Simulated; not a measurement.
# Sc4Zn: a trial structure relaxed, part 3 of 4

The task: take a trial cell of Sc4Zn to zero force and stress.

DFT PBE, scalar-relativistic, plane waves, PAW.

### Step 5. Full relaxation

The end of the coarse run is made exact in the group found at a tolerance of 0.06 Å and reduced to its primitive cell.

input.yaml reads:

```yaml
crystal:
  lattice:
    - [-3.1707146775, 3.1707146775, 3.1707146775]
    - [3.1707146775, -3.1707146775, 3.1707146775]
    - [3.1707146775, 3.1707146775, -3.1707146775]
  atoms:
    - { symbol: Sc, position: [0.0, 0.0, 0.5], spin: 0.28 }
    - { symbol: Sc, position: [0.0, 0.5, 0.0], spin: 0.28 }
    - { symbol: Sc, position: [0.5, 0.0, 0.0], spin: 0.28 }
    - { symbol: Sc, position: [0.5, 0.5, 0.5], spin: 0.28 }
    - { symbol: Zn, position: [0.0, 0.0, 0.0] }
basis:
  ecutwfc: 420
kpoints:
  mp_grid: { grid: [8, 8, 8] }
hamiltonian:
  xc: pbe
scf:
  occupations: { method: gaussian, width: 0.1 }
output:
  forces: true
  stress: true
  eigenvalues: true
  populations: true
magnetization:
  spin_polarized: true
relax:
  adjacent_minimum: "off"
  f_tol: 0.01
  max_steps: 80
  cell: { stress_tol: 0.05 }
```

Command:

```console
dft run input.yaml --threads 1 --pin off --max-ram 2048MiB --backend cpu --events-out ev --progress --plain --runs-dir out
```

Log:

```text
Warning: RAYON_NUM_THREADS=1 ignored (pool sized by the plan → 1); use --threads N
[... 9 set-up lines as earlier in the session ...]
Crystal: 5 atoms, lattice volume = 127.506 Å³
Basis set: ecut = 420 eV, 2491 PW (Γ), exchange–correlation on 80×80×80 points (8 copies of the dense FFT grid, shifted against one another)
Bands: 35, of which v1, the nominal top of the filled ones, is band 28 counted from 1 (27 counted from 0)
[... 1 set-up line as earlier in the session ...]
Space group: Im-3m (ITA 229), of the structure as read, at distance tolerance 5.0e-5 Å
Magnetic group: BNS 229.140 (UNI 1642), of the structure as read, at distance tolerance 5.0e-5 Å
k-points: 29 of 512
[... 5 set-up lines as earlier in the session ...]
Initial density: superposition of atomic densities (chi_scale 0.1, normalization cell)
Starting moments: Σ|m| = 1.12 μB on 4 of 5 sites
[... 2 set-up lines as earlier in the session ...]
SCF iter   1: F=—  HF=-11860.883985 eV  |F-HF|=—  |Δ(HF+E_count)|=         —  Δρ=2.33e-2 (↑2.33e-2 ↓2.22e-2)  dr2=2.19e0  dr2_m=1.83e-2  M=0.986 μB ∫|m|=0.986 μB  β_m=0.30  ethr=3.10e-3  ⟨swp⟩=5.6  Hψ=8194  notcnv=0
Mixer restart at iter 1: flushing history
preconditioner: auto → Kerker (q_TF=auto, 2.379 Å⁻¹)  [metal: Δε(μ)=0.009 eV  Ē_g=4.671 eV  σ=0.100 eV  W_gap=0.05  n_scr=18 (ndim 8)  ℏωp=16.1 eV  f_vac=0.000  D(μ)=8.61/eV (n_scr^D=86)]
spin=Collinear: Kerker preconditioning applied to the charge; magnetization (m = ρ↑ − ρ↓) channel mixes plain (no charge-response kernel on spin).
SCF iter   2: F=—  HF=-11860.507563 eV  |F-HF|=—  |Δ(HF+E_count)|=   3.76e-1  Δρ=1.15e-2 (↑1.15e-2 ↓1.04e-2)  dr2=8.76e-1  dr2_m=9.12e-3  M=1.006 μB ∫|m|=1.006 μB  β_m=0.41  ethr=3.10e-3  ⟨swp⟩=2.0  Hψ=3570  notcnv=0  defer=29
SCF iter   3: F=—  HF=-11860.348854 eV  |F-HF|=—  |Δ(HF+E_count)|=   1.59e-1  Δρ=6.73e-3 (↑6.51e-3 ↓6.73e-3)  dr2=2.91e-1  dr2_m=2.22e-3  M=1.028 μB ∫|m|=1.028 μB  β_m=0.49  ethr=1.56e-3  ⟨swp⟩=2.0  Hψ=2732  notcnv=0  defer=32
SCF iter   4: F=—  HF=-11860.341191 eV  |F-HF|=—  |Δ(HF+E_count)|=         —  Δρ=2.94e-3 (↑2.94e-3 ↓2.11e-3)  dr2=2.59e-2  dr2_m=1.83e-3  M=1.185 μB ∫|m|=1.185 μB  β_m=0.49  ethr=5.20e-4  ⟨swp⟩=2.0  Hψ=3138  notcnv=0  defer=34
Mixer restart at iter 4: flushing history
SCF iter   5: F=—  HF=-11860.348727 eV  |F-HF|=—  |Δ(HF+E_count)|=   7.54e-3  Δρ=2.05e-3 (↑2.05e-3 ↓1.48e-3)  dr2=1.02e-2  dr2_m=1.99e-3  M=1.283 μB ∫|m|=1.283 μB  β_m=0.75  ethr=4.63e-5  ⟨swp⟩=2.1  Hψ=3157  notcnv=0  defer=31
SCF iter   6: F=—  HF=-11860.356406 eV  |F-HF|=—  |Δ(HF+E_count)|=   7.68e-3  Δρ=1.69e-3 (↑1.69e-3 ↓1.55e-3)  dr2=4.29e-3  dr2_m=1.60e-3  M=1.525 μB ∫|m|=1.525 μB  β_m=0.71  ethr=1.81e-5  ⟨swp⟩=2.1  Hψ=2940  notcnv=0  defer=33
SCF iter   7: F=—  HF=-11860.357059 eV  |F-HF|=—  |Δ(HF+E_count)|=   6.53e-4  Δρ=1.13e-3 (↑1.13e-3 ↓1.02e-3)  dr2=9.87e-4  dr2_m=9.54e-4  M=1.649 μB ∫|m|=1.649 μB  β_m=0.83  ethr=7.67e-6  ⟨swp⟩=2.0  Hψ=2750  notcnv=0  defer=33
SCF iter   8: F=—  HF=-11860.358493 eV  |F-HF|=—  |Δ(HF+E_count)|=   1.43e-3  Δρ=5.44e-4 (↑5.02e-4 ↓5.44e-4)  dr2=2.45e-4  dr2_m=2.32e-4  M=1.790 μB ∫|m|=1.790 μB  β_m=0.91  ethr=1.76e-6  ⟨swp⟩=2.0  Hψ=3988  notcnv=0  defer=32
SCF iter   9: F=—  HF=-11860.359087 eV  |F-HF|=—  |Δ(HF+E_count)|=   5.94e-4  Δρ=1.59e-4 (↑1.59e-4 ↓1.27e-4)  dr2=2.96e-5  dr2_m=1.84e-5  M=1.900 μB ∫|m|=1.901 μB  β_m=0.96  ethr=4.37e-7  ⟨swp⟩=2.1  Hψ=3635  notcnv=0  defer=32
SCF iter  10: F=—  HF=-11860.359148 eV  |F-HF|=—  |Δ(HF+E_count)|=   6.08e-5  Δρ=7.02e-5 (↑5.92e-5 ↓7.02e-5)  dr2=1.25e-5  dr2_m=1.51e-6  M=1.939 μB ∫|m|=1.939 μB  β_m=0.98  ethr=5.28e-8  ⟨swp⟩=2.2  Hψ=3636  notcnv=0  defer=32
SCF iter  11: F=—  HF=-11860.359153 eV  |F-HF|=—  |Δ(HF+E_count)|=   5.20e-6  Δρ=2.86e-5 (↑2.86e-5 ↓2.78e-5)  dr2=7.66e-7  dr2_m=8.08e-7  M=1.935 μB ∫|m|=1.936 μB  β_m=0.99  ethr=2.23e-8  ⟨swp⟩=2.7  Hψ=3525  notcnv=0  defer=32
SCF iter  12: F=—  HF=-11860.359155 eV  |F-HF|=—  |Δ(HF+E_count)|=   1.65e-6  Δρ=8.59e-6 (↑8.59e-6 ↓5.90e-6)  dr2=8.70e-8  dr2_m=4.45e-8  M=1.943 μB ∫|m|=1.943 μB  β_m=0.99  ethr=1.37e-9  ⟨swp⟩=2.4  Hψ=3544  notcnv=0  defer=32
SCF iter  13: F=—  HF=-11860.359155 eV  |F-HF|=—  |Δ(HF+E_count)|=   9.01e-8  Δρ=1.09e-6 (↑9.36e-7 ↓1.09e-6)  dr2=3.63e-9  dr2_m=3.36e-10  M=1.942 μB ∫|m|=1.942 μB  β_m=1.00  ethr=1.55e-10  ⟨swp⟩=2.0  Hψ=3624  notcnv=0  defer=32
SCF iter  14: F=-11860.359155 eV  HF=-11860.359155 eV  |F-HF|=1.86e-10  |Δ(HF+E_count)|=   1.16e-9  Δρ=2.79e-7 (↑2.79e-7 ↓2.35e-7)  dr2=2.59e-10  dr2_m=1.36e-11  M=1.942 μB ∫|m|=1.942 μB  ethr=6.48e-12  ⟨swp⟩=4.7  Hψ=6562  notcnv=0
the search or the solves at the SCF's close seem to have found levels that the self-consistency loop had missed (the run counts 1). By its estimate they hold under 1e-12 electrons; where the run keeps them, the occupations were computed again with them
SCF 1 converged in 14 iterations: F = -11860.359155 eV  dr2 = 2.59e-10
relax step   1: F+E_penalty+E_count = -11860.35915498 eV  Δ(F+E_penalty+E_count) = +0.000e0 eV  max|allowed force component| = 1.956e-29 eV/Å  Δτ_max = 0.0000 Å  P = +0.224 GPa  Ω = 127.506 Å³  (14 SCF iters, dr2 threshold 1.00e-7 eV, accepted)
Crystal: 5 atoms, lattice volume = 128.262 Å³
[... 1 set-up line as earlier in the session ...]
Starting moments: Σ|m| = 1.12 μB on 4 of 5 sites; this step starts from the density that it was given
[... 1 set-up line as earlier in the session ...]
iter 1 solved again at ethr=2.92e-7 eV; its pass at ethr=3.10e-3 eV (dr2=1.63e-4 eV) is discarded
SCF iter   1: F=—  HF=-11860.359341 eV  |F-HF|=—  |Δ(HF+E_count)|=         —  Δρ=3.23e-4 (↑3.23e-4 ↓2.78e-4)  dr2=2.20e-4  dr2_m=3.61e-5  M=1.970 μB ∫|m|=1.970 μB  β_m=0.65  ethr=2.92e-7  ⟨swp⟩=2.1  Hψ=9834  notcnv=0
preconditioner: auto → Kerker (q_TF=auto, 1.999 Å⁻¹)  [metal: Δε(μ)=0.002 eV  Ē_g=4.808 eV  σ=0.100 eV  W_gap=0.01  n_scr=18 (ndim 8)  ℏωp=16.1 eV  f_vac=0.000  D(μ)=9.47/eV (n_scr^D=86)]
spin=Collinear: Kerker preconditioning applied to the charge; magnetization (m = ρ↑ − ρ↓) channel mixes plain (no charge-response kernel on spin).
SCF iter   2: F=—  HF=-11860.359390 eV  |F-HF|=—  |Δ(HF+E_count)|=   4.97e-5  Δρ=1.38e-4 (↑1.37e-4 ↓1.38e-4)  dr2=5.80e-5  dr2_m=4.60e-6  M=1.971 μB ∫|m|=1.971 μB  β_m=0.42  ethr=2.92e-7  ⟨swp⟩=2.0  Hψ=2507  notcnv=0
SCF iter   3: F=—  HF=-11860.359373 eV  |F-HF|=—  |Δ(HF+E_count)|=   1.73e-5  Δρ=8.16e-5 (↑7.34e-5 ↓8.16e-5)  dr2=1.70e-5  dr2_m=3.28e-6  M=1.971 μB ∫|m|=1.971 μB  β_m=0.48  ethr=1.03e-7  ⟨swp⟩=2.0  Hψ=2559  notcnv=0
SCF iter   4: F=—  HF=-11860.359407 eV  |F-HF|=—  |Δ(HF+E_count)|=   3.42e-5  Δρ=2.19e-5 (↑1.89e-5 ↓2.19e-5)  dr2=2.41e-6  dr2_m=1.72e-7  M=1.970 μB ∫|m|=1.971 μB  β_m=0.74  ethr=3.04e-8  ⟨swp⟩=2.0  Hψ=2383  notcnv=0
SCF iter   5: F=—  HF=-11860.359419 eV  |F-HF|=—  |Δ(HF+E_count)|=   1.12e-5  Δρ=1.28e-5 (↑1.28e-5 ↓5.80e-6)  dr2=5.16e-7  dr2_m=4.94e-8  M=1.969 μB ∫|m|=1.969 μB  β_m=0.87  ethr=4.30e-9  ⟨swp⟩=2.0  Hψ=2781  notcnv=0
SCF iter   6: F=—  HF=-11860.359420 eV  |F-HF|=—  |Δ(HF+E_count)|=   1.27e-6  Δρ=3.97e-6 (↑3.63e-6 ↓3.97e-6)  dr2=2.59e-8  dr2_m=9.76e-9  M=1.967 μB ∫|m|=1.967 μB  β_m=0.93  ethr=9.21e-10  ⟨swp⟩=2.0  Hψ=3524  notcnv=0
iter 7 did not close the SCF: its close was put off for a magnetic moment that had not settled (scf_convergence_deferred on its scf_iter line)
SCF iter   7: F=-11860.359420 eV  HF=-11860.359420 eV  |F-HF|=1.87e-9  |Δ(HF+E_count)|=   1.82e-8  Δρ=1.63e-6 (↑1.63e-6 ↓1.09e-6)  dr2=2.00e-9  dr2_m=1.77e-9  M=1.967 μB ∫|m|=1.967 μB  β_m=0.97  ethr=4.62e-11  ⟨swp⟩=1.6  Hψ=6577  notcnv=0
SCF iter   8: F=-11860.359420 eV  HF=-11860.359420 eV  |F-HF|=4.26e-10  |Δ(HF+E_count)|=   7.06e-9  Δρ=7.05e-7 (↑7.05e-7 ↓5.23e-7)  dr2=2.75e-10  dr2_m=3.96e-10  M=1.966 μB ∫|m|=1.967 μB  ethr=3.58e-12  ⟨swp⟩=1.0  Hψ=5782  notcnv=0
SCF 2 converged in 8 iterations: F = -11860.359420 eV  dr2 = 2.75e-10
relax step   2: F+E_penalty+E_count = -11860.35941982 eV  Δ(F+E_penalty+E_count) = -2.648e-4 eV  max|allowed force component| = 1.133e-29 eV/Å  Δτ_max = 0.0000 Å  P = -0.052 GPa  Ω = 128.262 Å³  energy of the carried Pulay correction = -1.361e-4 eV  (8 SCF iters, dr2 threshold 1.25e-7 eV, accepted)
Crystal: 5 atoms, lattice volume = 128.119 Å³
iter 1 solved again at ethr=1.02e-8 eV; its pass at ethr=3.10e-3 eV (dr2=5.73e-6 eV) is discarded
SCF iter   1: F=—  HF=-11860.359466 eV  |F-HF|=—  |Δ(HF+E_count)|=         —  Δρ=6.17e-5 (↑6.17e-5 ↓5.30e-5)  dr2=7.84e-6  dr2_m=1.35e-6  M=1.961 μB ∫|m|=1.961 μB  β_m=0.65  ethr=1.02e-8  ⟨swp⟩=2.1  Hψ=9761  notcnv=0
preconditioner: auto → Kerker (q_TF=auto, 2.000 Å⁻¹)  [metal: Δε(μ)=0.003 eV  Ē_g=4.804 eV  σ=0.100 eV  W_gap=0.02  n_scr=18 (ndim 8)  ℏωp=16.1 eV  f_vac=0.000  D(μ)=9.42/eV (n_scr^D=86)]
spin=Collinear: Kerker preconditioning applied to the charge; magnetization (m = ρ↑ − ρ↓) channel mixes plain (no charge-response kernel on spin).
SCF iter   2: F=—  HF=-11860.359468 eV  |F-HF|=—  |Δ(HF+E_count)|=   1.67e-6  Δρ=2.64e-5 (↑2.62e-5 ↓2.64e-5)  dr2=2.07e-6  dr2_m=1.84e-7  M=1.961 μB ∫|m|=1.961 μB  β_m=0.42  ethr=1.02e-8  ⟨swp⟩=2.0  Hψ=2524  notcnv=0
SCF iter   3: F=—  HF=-11860.359467 eV  |F-HF|=—  |Δ(HF+E_count)|=   6.16e-7  Δρ=1.59e-5 (↑1.44e-5 ↓1.59e-5)  dr2=6.05e-7  dr2_m=1.30e-7  M=1.961 μB ∫|m|=1.961 μB  β_m=0.48  ethr=3.70e-9  ⟨swp⟩=2.0  Hψ=2558  notcnv=0
SCF iter   4: F=—  HF=-11860.359469 eV  |F-HF|=—  |Δ(HF+E_count)|=   1.19e-6  Δρ=4.45e-6 (↑3.64e-6 ↓4.45e-6)  dr2=8.26e-8  dr2_m=8.29e-9  M=1.961 μB ∫|m|=1.961 μB  β_m=0.74  ethr=1.08e-9  ⟨swp⟩=2.0  Hψ=2413  notcnv=0
SCF iter   5: F=—  HF=-11860.359469 eV  |F-HF|=—  |Δ(HF+E_count)|=   3.87e-7  Δρ=2.18e-6 (↑2.18e-6 ↓1.14e-6)  dr2=1.69e-8  dr2_m=1.39e-9  M=1.961 μB ∫|m|=1.961 μB  β_m=0.87  ethr=1.48e-10  ⟨swp⟩=2.0  Hψ=2782  notcnv=0
SCF iter   6: F=—  HF=-11860.359469 eV  |F-HF|=—  |Δ(HF+E_count)|=   4.23e-8  Δρ=6.31e-7 (↑5.94e-7 ↓6.31e-7)  dr2=8.03e-10  dr2_m=2.21e-10  M=1.961 μB ∫|m|=1.962 μB  β_m=0.93  ethr=3.01e-11  ⟨swp⟩=2.0  Hψ=3536  notcnv=0
SCF iter   7: F=-11860.359469 eV  HF=-11860.359469 eV  |F-HF|=3.27e-11  |Δ(HF+E_count)|=  3.64e-10  Δρ=2.41e-7 (↑2.41e-7 ↓1.55e-7)  dr2=4.90e-11  dr2_m=3.63e-11  M=1.961 μB ∫|m|=1.962 μB  ethr=1.43e-12  ⟨swp⟩=1.0  Hψ=5893  notcnv=0
SCF 3 converged in 7 iterations: F = -11860.359469 eV  dr2 = 4.90e-11
relax step   3: F+E_penalty+E_count = -11860.35946903 eV  Δ(F+E_penalty+E_count) = -4.921e-5 eV  max|allowed force component| = 2.566e-29 eV/Å  Δτ_max = 0.0000 Å  P = -0.000 GPa  Ω = 128.119 Å³  energy of the carried Pulay correction = -1.104e-4 eV  (7 SCF iters, dr2 threshold 6.75e-9 eV, accepted)
Initial wavefunctions: pseudopotential atomic-orbital guess (no wavefunctions were taken with the density)
iter 1 solved again at ethr=3.04e-6 eV; its pass at ethr=3.10e-3 eV (dr2=1.70e-3 eV) is discarded
SCF iter   1: F=—  HF=-11860.359462 eV  |F-HF|=—  |Δ(HF+E_count)|=         —  Δρ=5.69e-5 (↑5.69e-5 ↓5.67e-5)  dr2=3.49e-7  dr2_m=1.13e-9  M=1.961 μB ∫|m|=1.962 μB  β_m=0.65  ethr=3.04e-6  ⟨swp⟩=3.0  Hψ=11702  notcnv=0
eigensolver tolerance schedule: the retry pair's looser diagonalisation over-reported the residual by 4887.61 of it (diagonalisation noise at an unbounded share of the residual, at the tolerance the schedule requests for it); recorded, not acted on — ethr = c·dr2/N_el stays at c = 1.0e-1
preconditioner: auto → Kerker (q_TF=auto, 2.000 Å⁻¹)  [metal: Δε(μ)=0.008 eV  Ē_g=4.814 eV  σ=0.100 eV  W_gap=0.04  n_scr=18 (ndim 8)  ℏωp=16.1 eV  f_vac=0.000  D(μ)=9.42/eV (n_scr^D=86)]
spin=Collinear: Kerker preconditioning applied to the charge; magnetization (m = ρ↑ − ρ↓) channel mixes plain (no charge-response kernel on spin).
SCF iter   2: F=—  HF=-11860.359555 eV  |F-HF|=—  |Δ(HF+E_count)|=   9.26e-5  Δρ=2.04e-5 (↑2.04e-5 ↓2.04e-5)  dr2=5.39e-8  dr2_m=3.93e-10  M=1.961 μB ∫|m|=1.962 μB  β_m=0.64  ethr=6.22e-10  ⟨swp⟩=2.9  Hψ=3934  notcnv=0
SCF iter   3: F=—  HF=-11860.359568 eV  |F-HF|=—  |Δ(HF+E_count)|=   1.33e-5  Δρ=2.23e-6 (↑2.21e-6 ↓2.23e-6)  dr2=9.86e-9  dr2_m=7.36e-12  M=1.961 μB ∫|m|=1.962 μB  β_m=0.51  ethr=9.62e-11  ⟨swp⟩=2.1  Hψ=2473  notcnv=0
SCF iter   4: F=—  HF=-11860.359568 eV  |F-HF|=—  |Δ(HF+E_count)|=   4.40e-8  Δρ=3.07e-7 (↑2.81e-7 ↓3.07e-7)  dr2=1.49e-10  dr2_m=4.33e-12  M=1.961 μB ∫|m|=1.962 μB  β_m=0.53  ethr=1.76e-11  ⟨swp⟩=2.0  Hψ=2534  notcnv=0
SCF iter   5: F=—  HF=-11860.359568 eV  |F-HF|=—  |Δ(HF+E_count)|=   6.49e-8  Δρ=1.44e-7 (↑1.44e-7 ↓1.20e-7)  dr2=3.58e-11  dr2_m=3.53e-12  M=1.961 μB ∫|m|=1.962 μB  β_m=0.77  ethr=1.00e-12  ⟨swp⟩=2.0  Hψ=2466  notcnv=0
SCF iter   6: F=-11860.359568 eV  HF=-11860.359568 eV  |F-HF|=1.64e-11  |Δ(HF+E_count)|=  2.04e-10  Δρ=7.66e-8 (↑7.66e-8 ↓5.27e-8)  dr2=9.41e-12  dr2_m=1.97e-12  M=1.961 μB ∫|m|=1.962 μB  ethr=1.00e-12  ⟨swp⟩=3.5  Hψ=6566  notcnv=0
SCF 4 converged in 6 iterations: F = -11860.359568 eV  dr2 = 9.41e-12
relax step   4: F+E_penalty+E_count = -11860.35956813 eV  Δ(F+E_penalty+E_count) = -9.910e-5 eV  max|allowed force component| = 1.717e-29 eV/Å  Δτ_max = 0.0000 Å  P = -0.000 GPa  Ω = 128.119 Å³  stress off target by 4.73e-4 GPa  SCF on the basis re-selected at this cell (its energy is not comparable with the rows above)  (6 SCF iters)
basis re-selected at this cell: Δ(F+E_penalty+E_count) = -9.910e-5 eV, ΔP = +0.000 GPa vs the last step (what re-selecting the basis moved, of the pressure what is left beyond the Pulay correction that the steps carried, after the strain that the cell walked since its last selection, with what the two solves' SCF thresholds leave and, on support functions, any second-order correction that the steps lacked; it is no measure of the basis error at this ecutwfc). This SCF's stress stands 4.73e-4 GPa from its target on what of the cell is left free (relax.cell.stress_tol is 5.00e-2 GPa) and its largest allowed force component is 1.72e-29 eV/Å (relax.f_tol is 1.00e-2 eV/Å): within both
SCF converged after 6 iterations
Magnetization: 1.9614 μB (28.9807 up, 27.0193 down)
Absolute magnetization: 1.9618 μB (∫|ρ↑−ρ↓|, with the PAW one-centre terms)
Spin contamination: 0.0272 ħ² per cell (⟨S²⟩ above its minimum at these occupations)
Per-site moments (μB) at R_I (Å): [(0.28811760394921676, 1.1345022734867274), (0.28811760394921654, 1.1345022734867274), (0.2881176039492167, 1.1345022734867276), (0.28811760394921654, 1.1345022734867276), (0.01874335798582111, 1.1345022734867274)]
Free energy (F): -11860.359568 eV
Harris-Foulkes:  -11860.359568 eV  (|F-HF|=1.64e-11)
Internal energy: -11860.312448 eV  (E = F + TS)
E sigma→0 (E₀):  -11860.336008 eV
Entropy (-TS):   -0.047120 eV (-9.424 meV/atom)
Fermi energy:    8.154009 eV
--- Per-component energies (eV) ---
  E_band       = -719.097745
  E_kinetic    = 1172.096144
  E_local      = -5762.825711  (includes V_loc(G=0)·N_el)
  E_nonlocal   = 940.371235
  E_hartree    = 2173.082539
  E_xc         = -554.049698
  E_vxc        = -567.749143  (∫ρ·V_xc dr)
  E_paw        = -5641.677130  (= ΣΔE_a)
  E_vpaw       = -847.155254  (= ΣTr[D̂ρ^β])
  E_aug_tail   = -0.000304  (compensation charges beyond the density's cutoff)
  E_ewald      = -4187.309524
  E_smearing   = -0.047120  (= −TS)
  E_closure    = 0.000000  (closes the sum)
  Σ components = -11860.359568   (vs F -11860.359568, Δ=0.00e0)
--- Forces (eV/Å), atoms counted from 1 ---
  atom   1  Sc     0.00000000     0.00000000     0.00000000
  atom   2  Sc     0.00000000    -0.00000000     0.00000000
  atom   3  Sc     0.00000000    -0.00000000    -0.00000000
  atom   4  Sc     0.00000000     0.00000000     0.00000000
  atom   5  Zn    -0.00000000     0.00000000    -0.00000000
  max |Σ_I F_I| component: 4.04e-29 eV/Å
--- Stress (GPa, compression-positive) ---
       -0.000473      -0.000000      -0.000000
       -0.000000      -0.000473       0.000000
        0.000000      -0.000000      -0.000473
  P = ⅓ Tr σ = -0.0005 GPa (-0.005 kbar)
--- Band table (eV; the first three rows and the last of 58) ---
  k-point 0 ↑: bands = ["-41.7900", "-41.7340", "-41.7340", "-41.7340", "-20.5664", "-20.5664", "-20.5664", "-20.5012", "-20.5012", "-20.5012", "-20.2802", "-20.2802", "-20.2638", "-20.2638", "-20.2638", "-20.1395", "0.9286", "0.9286", "0.9286", "1.0204", "1.0204", "1.8428", "5.5300", "6.9774", "6.9774", "7.7376", "7.7376", "8.1295", "8.1295", "8.1295", "8.9537", "8.9537", "8.9537", "10.2963", "10.2963"]
  k-point 1 ↑: bands = ["-41.7878", "-41.7361", "-41.7340", "-41.7340", "-20.5627", "-20.5622", "-20.5553", "-20.4981", "-20.4973", "-20.4905", "-20.2909", "-20.2851", "-20.2736", "-20.2722", "-20.2612", "-20.1477", "0.9305", "0.9353", "0.9424", "1.0239", "1.0246", "1.9598", "5.5653", "6.9841", "6.9897", "7.7463", "7.7626", "7.8936", "7.9505", "8.1642", "8.8695", "8.8774", "8.9288", "9.9375", "10.0596"]
  k-point 2 ↑: bands = ["-41.7817", "-41.7421", "-41.7341", "-41.7341", "-20.5546", "-20.5536", "-20.5239", "-20.4870", "-20.4838", "-20.4606", "-20.3215", "-20.3005", "-20.3000", "-20.2953", "-20.2534", "-20.1693", "0.9350", "0.9492", "0.9764", "1.0327", "1.0347", "2.2932", "5.5634", "6.8139", "6.9881", "7.5090", "7.6296", "7.8654", "7.8948", "8.2320", "8.6633", "8.8804", "8.9595", "9.4946", "9.5459"]
  k-point 28 ↓: bands = ["-41.4990", "-41.4990", "-41.4990", "-41.4459", "-20.3126", "-20.3126", "-20.2438", "-20.2250", "-20.2250", "-20.2250", "-20.0226", "-20.0226", "-20.0226", "-19.9528", "-19.9528", "-19.9528", "1.0463", "1.0463", "1.0463", "1.0827", "1.0827", "4.1569", "5.8172", "5.8172", "5.8172", "7.7511", "7.7511", "7.8469", "7.8469", "7.8469", "8.6795", "8.6795", "8.6795", "9.9549", "9.9549"]
--- Relaxed structure (3 steps of the walk, 3 accepted, 1 SCFs on fresh bases) ---
  F+E_penalty+E_count = -11860.35956813 eV   max|allowed force component| = 1.717e-29 eV/Å   (the final SCF, on the basis selected at the relaxed cell)
  cell:  # Å, volume = 128.1186 Å³
    - [-3.1757827539093557, 3.1757827539093557, 3.1757827539093557]
    - [3.1757827539093557, -3.1757827539093557, 3.1757827539093557]
    - [3.1757827539093557, 3.1757827539093557, -3.1757827539093557]
  atoms:
    - { symbol: Sc, position: [0.0, 0.0, 0.5] }
    - { symbol: Sc, position: [0.0, 0.5, 0.0] }
    - { symbol: Sc, position: [0.5, 0.0, 0.0] }
    - { symbol: Sc, position: [0.5, 0.5, 0.5] }
    - { symbol: Zn, position: [-3.8556421790844965e-37, 5.437444098380083e-37, 2.8472434549866384e-37] }
--- Löwdin populations: 5 sites ---
  site symbol       q [e]    m [muB]
     0     Sc     10.9677     0.4684
     1     Sc     10.9677     0.4684
     2     Sc     10.9677     0.4684
     3     Sc     10.9677     0.4684
     4     Zn     11.1063     0.0027
  spilling = 0.018265 (of n_electrons = 56.000000)
```

Wall time 63 s (1 thread of Intel Xeon Platinum 8488C (Sapphire Rapids), shared host); peak memory 0.62 GiB.

Relaxation path:

| step | E - E(step 1) (eV/cell) | largest force component (eV/Å) | pressure (GPa) | volume (Å³) |
| --- | --- | --- | --- | --- |
| 1 | 0.0000 | 0.0000 | 0.22 | 127.51 |
| 2 | -0.0003 | 0.0000 | -0.05 | 128.26 |
| 3 | -0.0003 | 0.0000 | 0.00 | 128.12 |
| 4 | -0.0004 | 0.0000 | 0.00 | 128.12 |

Step 1 is the start. Step 4 repeats the geometry before it on a plane-wave basis chosen anew for that cell, so its energy need not be comparable with the rows above.

Lengths and angles in the start's conventional setting:

|  | before | after | change |
| --- | --- | --- | --- |
| a (Å) | 6.341 | 6.352 | +0.2 % |
| b (Å) | 6.341 | 6.352 | +0.2 % |
| c (Å) | 6.341 | 6.352 | +0.2 % |
| volume (Å³/atom) | 25.50 | 25.62 | +0.5 % |
| shortest distance (Å) | 2.746 | 2.750 | +0.2 % |
| space group (0.01 Å) | Im-3m | Im-3m | same |

Forces and stress were held to the start's 48 operations: a distortion of lower symmetry was not tested.

Site by site:

```
atom  moment in the atom's sphere (μB)  Löwdin electrons
 Sc1                              0.29             10.97
 Sc2                              0.29             10.97
 Sc3                              0.29             10.97
 Sc4                              0.29             10.97
 Zn5                              0.02             11.11
```

The Löwdin counts miss 1.02 of the 56 electrons, which the atomic orbitals do not span, so they are no charges.

(Part 3 of 4 ends here.)
